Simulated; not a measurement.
# Pb: energies, forces and stress near the listed structure, part 2 of 2

How do energy, forces, pressure and gap of Pb change under random distortions, further strains and shifts, distortions that keep the symmetry, other functionals? Each case is one self-consistent run.

DFT PBEsol, scalar-relativistic, plane waves, PAW. The steps go on from the part before.

## 7. A distortion of lower symmetry

The COD entry's cell or inner coordinates are ideal or old and differ from later refinements, so a difference from it is no clean test against experiment.

What differs from the listed cell: strain xx, yy, zz, yz, xz, xy = -0.2, -0.2, -0.2, +4.0, +4.0, -4.0 %.

input.yaml reads:

```yaml
crystal:
  lattice:
    - [0.0, 2.563973474, 2.563973474]
    - [2.563973474, 0.0, 2.563973474]
    - [2.366389474, 2.366389474, 0.197584]
  atoms:
    - { symbol: Pb, position: [0.0, 0.0, 0.0] }
basis:
  ecutwfc: 420
kpoints:
  mp_grid: { grid: [15, 15, 14] }
hamiltonian:
  xc: pbesol
scf:
  occupations: { method: gaussian, width: 0.1 }
output:
  forces: true
  stress: true
  eigenvalues: true
```

Command:

```console
> dft run input.yaml --threads 1 --pin off --max-ram 1331MiB --backend cpu --events-out ev --progress --plain --runs-dir out
```

Standard output, cut to the lines that bear on the results:

```text
Warning: crystal.symmetry: narrowed to the stabiliser of the k-point mesh — unitary ops 12 → 4; excluded 8 operations that carry a point of the 15×15×14 mesh (shift [0, 0, 0]) off the mesh (the run samples exactly the mesh kpoints.mp_grid names, as under crystal.symmetry.detect: false, [...]
Warning: RAYON_NUM_THREADS=1 ignored (pool sized by the plan → 1); use --threads N
[...]
Pseudopotentials: kind: paw
Pseudopotential: Pb, paw, valence charge 14, recommended cutoff 420 eV (normal), Pb.paw
Functional definition: PBEsol
[...]
Crystal: 1 atoms, lattice volume = 29.814 Å³
Basis set: ecut = 420 eV, 585 PW (Γ), exchange–correlation on 50×50×48 points (8 copies of the dense FFT grid, shifted against one another)
Bands: 11, of which v1, the nominal top of the filled ones, is band 7 counted from 1 (6 counted from 0)
Symmetry: 4 space group operations
k-points: 848 of 3150
[...]
SCF iter   1: F=—  HF=-11754.912231 eV  |F-HF|=—  |Δ(HF+E_count)|=         —  Δρ=2.01e-3  dr2=8.39e-4  ethr=1.77e-3  ⟨swp⟩=5.7  Hψ=61980  notcnv=0
[...]
SCF iter   6: F=-11754.911464 eV  HF=-11754.911464 eV  |F-HF|=8.11e-10  |Δ(HF+E_count)|=   1.70e-8  Δρ=1.48e-6  dr2=8.92e-10  ethr=5.75e-10  ⟨swp⟩=4.3  Hψ=47270  notcnv=0
[...]
SCF converged after 6 iterations
Free energy (F): -11754.911464 eV
[...]
E sigma→0 (E₀):  -11754.910151 eV
Entropy (-TS):   -0.002627 eV (-2.627 meV/atom)
Fermi energy:    11.073708 eV
[...]
--- Forces (eV/Å), atoms counted from 1 ---
  atom   1  Pb     0.00000000     0.00000000    -0.00000000
[...]
--- Stress (GPa, compression-positive) ---
        1.025590       1.429815      -1.307969
        1.429815       1.025590      -1.307969
       -1.307969      -1.307969       0.731641
  P = ⅓ Tr σ = 0.9276 GPa (9.276 kbar)
--- Band table (eV; the first three rows and the last of 848) ---
  k-point 0: bands = ["-6.0681", "-6.0679", "-5.9052", "-5.8157", "-5.8153", "-0.8738", "17.7288", "17.7295", "18.9320", "21.6929", "22.5003"]
[...]
```

Run time: 32 s. Hardware: 1 thread of an x86-64 CPU, shared host; peak memory 0.56 GiB.

## 8. A change within the space group

Against the listed cell: strain xx, yy, zz, yz, xz, xy = -2.9, -2.9, -2.9, +0.0, +0.0, +0.0 %.

input.yaml reads:

```yaml
crystal:
  lattice:
    - [0.0, 2.398151102, 2.398151102]
    - [2.398151102, 0.0, 2.398151102]
    - [2.398151102, 2.398151102, 0.0]
  atoms:
    - { symbol: Pb, position: [0.0, 0.0, 0.0] }
basis:
  ecutwfc: 420
kpoints:
  mp_grid: { grid: [14, 14, 14] }
hamiltonian:
  xc: pbesol
scf:
  occupations: { method: gaussian, width: 0.1 }
output:
  forces: true
  stress: true
  eigenvalues: true
```

Command:

```console
> dft run input.yaml --threads 1 --pin off --max-ram 1331MiB --backend cpu --events-out ev --progress --plain --runs-dir out
```

Standard output, cut to the lines that bear on the results:

```text
Warning: RAYON_NUM_THREADS=1 ignored (pool sized by the plan → 1); use --threads N
[...]
[... 3 set-up lines as earlier in the session ...]
[...]
Crystal: 1 atoms, lattice volume = 27.584 Å³
Basis set: ecut = 420 eV, 537 PW (Γ), exchange–correlation on 48×48×48 points (8 copies of the dense FFT grid, shifted against one another)
Bands: 11, of which v1, the nominal top of the filled ones, is band 7 counted from 1 (6 counted from 0)
[... 1 set-up line as earlier in the session ...]
Space group: Fm-3m (ITA 225), of the structure as read, at distance tolerance 3.0e-5 Å
k-points: 104 of 2744
[...]
SCF iter   1: F=—  HF=-11754.913979 eV  |F-HF|=—  |Δ(HF+E_count)|=         —  Δρ=2.40e-3  dr2=1.01e-3  ethr=1.77e-3  ⟨swp⟩=5.7  Hψ=7664  notcnv=0
[...]
SCF iter   6: F=-11754.913191 eV  HF=-11754.913191 eV  |F-HF|=1.23e-9  |Δ(HF+E_count)|=   3.83e-8  Δρ=2.09e-6  dr2=1.03e-9  ethr=4.78e-10  ⟨swp⟩=4.3  Hψ=5736  notcnv=0
[...]
SCF converged after 6 iterations
Free energy (F): -11754.913191 eV
[...]
E sigma→0 (E₀):  -11754.912153 eV
Entropy (-TS):   -0.002075 eV (-2.075 meV/atom)
Fermi energy:    12.325962 eV
[...]
--- Forces (eV/Å), atoms counted from 1 ---
  atom   1  Pb    -0.00000000    -0.00000000    -0.00000000
[...]
--- Stress (GPa, compression-positive) ---
        5.070913       0.000000       0.000000
        0.000000       5.070913       0.000000
        0.000000       0.000000       5.070913
  P = ⅓ Tr σ = 5.0709 GPa (50.709 kbar)
--- Band table (eV; the first three rows and the last of 104) ---
  k-point 0: bands = ["-4.8326", "-4.8326", "-4.8326", "-4.6436", "-4.6436", "-0.1884", "20.4340", "20.4340", "20.4340", "22.0360", "24.7884"]
[...]
```

It took 4 s on 1 thread of an x86-64 CPU, shared host; peak memory 0.33 GiB.

## 9. A change within the space group

Against the listed cell: strain xx, yy, zz, yz, xz, xy = +2.4, +2.4, +2.4, +0.0, +0.0, +0.0 %.

input.yaml, as its differences from that of step 8:

```diff
@@ -2,5 +2,5 @@
   lattice:
-    - [0.0, 2.398151102, 2.398151102]
-    - [2.398151102, 0.0, 2.398151102]
-    - [2.398151102, 2.398151102, 0.0]
+    - [0.0, 2.530236006, 2.530236006]
+    - [2.530236006, 0.0, 2.530236006]
+    - [2.530236006, 2.530236006, 0.0]
   atoms:
```

Command:

```console
> dft run input.yaml --threads 1 --pin off --max-ram 1331MiB --backend cpu --events-out ev --progress --plain --runs-dir out
```

Standard output, cut to the lines that bear on the results:

```text
Warning: RAYON_NUM_THREADS=1 ignored (pool sized by the plan → 1); use --threads N
[...]
[... 3 set-up lines as earlier in the session ...]
[...]
Crystal: 1 atoms, lattice volume = 32.398 Å³
Basis set: ecut = 420 eV, 609 PW (Γ), exchange–correlation on 48×48×48 points (8 copies of the dense FFT grid, shifted against one another)
Bands: 11, of which v1, the nominal top of the filled ones, is band 7 counted from 1 (6 counted from 0)
[... 2 set-up lines as earlier in the session ...]
k-points: 104 of 2744
[...]
SCF iter   1: F=—  HF=-11754.926147 eV  |F-HF|=—  |Δ(HF+E_count)|=         —  Δρ=1.89e-3  dr2=7.90e-4  ethr=1.77e-3  ⟨swp⟩=5.5  Hψ=7407  notcnv=0
[...]
SCF iter   6: F=-11754.925399 eV  HF=-11754.925399 eV  |F-HF|=7.91e-10  |Δ(HF+E_count)|=   2.17e-9  Δρ=1.37e-6  dr2=7.37e-10  ethr=5.28e-11  ⟨swp⟩=3.6  Hψ=5267  notcnv=0
[...]
SCF converged after 6 iterations
Free energy (F): -11754.925399 eV
[...]
E sigma→0 (E₀):  -11754.924274 eV
Entropy (-TS):   -0.002251 eV (-2.251 meV/atom)
Fermi energy:    9.827792 eV
[...]
--- Forces (eV/Å), atoms counted from 1 ---
  atom   1  Pb    -0.00000000    -0.00000000     0.00000000
[...]
--- Stress (GPa, compression-positive) ---
       -2.964009       0.000000       0.000000
       -0.000000      -2.964009       0.000000
        0.000000      -0.000000      -2.964009
  P = ⅓ Tr σ = -2.9640 GPa (-29.640 kbar)
--- Band table (eV; the first three rows and the last of 104) ---
  k-point 0: bands = ["-7.1258", "-7.1258", "-7.1258", "-7.0103", "-7.0103", "-1.4909", "16.7391", "16.7391", "16.7391", "19.5290", "20.3197"]
[...]
```

Run time: 4.3 s. Hardware: 1 thread of an x86-64 CPU, shared host; peak memory 0.34 GiB.

## 10. A distortion that keeps the symmetry

The change: strain xx, yy, zz, yz, xz, xy = -2.8, -2.8, -2.8, +0.0, +0.0, +0.0 %.

input.yaml, as its differences from that of step 9:

```diff
@@ -2,5 +2,5 @@
   lattice:
-    - [0.0, 2.530236006, 2.530236006]
-    - [2.530236006, 0.0, 2.530236006]
-    - [2.530236006, 2.530236006, 0.0]
+    - [0.0, 2.401559426, 2.401559426]
+    - [2.401559426, 0.0, 2.401559426]
+    - [2.401559426, 2.401559426, 0.0]
   atoms:
```

Command:

```console
> dft run input.yaml --threads 1 --pin off --max-ram 1331MiB --backend cpu --events-out ev --progress --plain --runs-dir out
```

Standard output, cut to the lines that bear on the results:

```text
Warning: RAYON_NUM_THREADS=1 ignored (pool sized by the plan → 1); use --threads N
[...]
[... 3 set-up lines as earlier in the session ...]
[...]
Crystal: 1 atoms, lattice volume = 27.702 Å³
Basis set: ecut = 420 eV, 537 PW (Γ), exchange–correlation on 48×48×48 points (8 copies of the dense FFT grid, shifted against one another)
Bands: 11, of which v1, the nominal top of the filled ones, is band 7 counted from 1 (6 counted from 0)
[... 2 set-up lines as earlier in the session ...]
k-points: 104 of 2744
[...]
SCF iter   1: F=—  HF=-11754.917591 eV  |F-HF|=—  |Δ(HF+E_count)|=         —  Δρ=2.38e-3  dr2=9.99e-4  ethr=1.77e-3  ⟨swp⟩=5.8  Hψ=7668  notcnv=0
[...]
SCF iter   6: F=-11754.916807 eV  HF=-11754.916807 eV  |F-HF|=1.13e-9  |Δ(HF+E_count)|=   3.53e-8  Δρ=2.00e-6  dr2=9.51e-10  ethr=4.38e-10  ⟨swp⟩=4.3  Hψ=5704  notcnv=0
[...]
SCF converged after 6 iterations
Free energy (F): -11754.916807 eV
[...]
E sigma→0 (E₀):  -11754.915785 eV
Entropy (-TS):   -0.002043 eV (-2.043 meV/atom)
Fermi energy:    12.255006 eV
[...]
--- Forces (eV/Å), atoms counted from 1 ---
  atom   1  Pb    -0.00000000    -0.00000000    -0.00000000
[...]
--- Stress (GPa, compression-positive) ---
        4.767455       0.000000      -0.000000
        0.000000       4.767455      -0.000000
        0.000000      -0.000000       4.767455
  P = ⅓ Tr σ = 4.7675 GPa (47.675 kbar)
--- Band table (eV; the first three rows and the last of 104) ---
  k-point 0: bands = ["-4.8971", "-4.8971", "-4.8971", "-4.7105", "-4.7105", "-0.2250", "20.3297", "20.3297", "20.3297", "21.9660", "24.6645"]
[...]
```

It took 3.9 s on 1 thread of an x86-64 CPU, shared host; peak memory 0.33 GiB.

## 11. All points side by side

What follows sums up all 2 parts.

| step | case | energy (meV/atom) | pressure (GPa) | largest force (eV/Å) | gap on the mesh (eV) |
| --- | --- | --- | --- | --- | --- |
| 2 | functional and cell changed: r2SCAN | n/a | -2.3 | 0.00 | 0.00 |
| 3 | random moves and strain, cell strained | +0.0 | -0.4 | 0.00 | 0.00 |
| 4 | a change within the space group | +7.6 | 2.9 | 0.00 | 0.00 |
| 5 | random moves and strain, cell strained | +4.0 | 1.8 | 0.00 | 0.00 |
| 6 | another functional, on a distorted cell: r2SCAN | n/a | 3.9 | 0.00 | 0.00 |
| 7 | a distortion of lower symmetry | +32.0* | 0.9 | 0.00 | 0.00 |
| 8 | a change within the space group | +30.0 | 5.1 | 0.00 | 0.00 |
| 9 | a change within the space group | +17.9 | -3.0 | 0.00 | 0.00 |
| 10 | a distortion that keeps the symmetry | +26.4 | 4.8 | 0.00 | 0.00 |

Energies are counted from step 3, with the smearing taken to zero; a star marks another k mesh, which can shift energies by itself, so starred rows don't rank against the others. Other atoms or functionals have another zero of energy (n/a). A gap of 0.00 means none on the mesh at this level.

With one atom in the cell, moving it shifts the whole crystal, so no force arises from that. The distorted cells of the listed formula and level show no gap on the mesh. Spin-orbit coupling is left out for Pb.
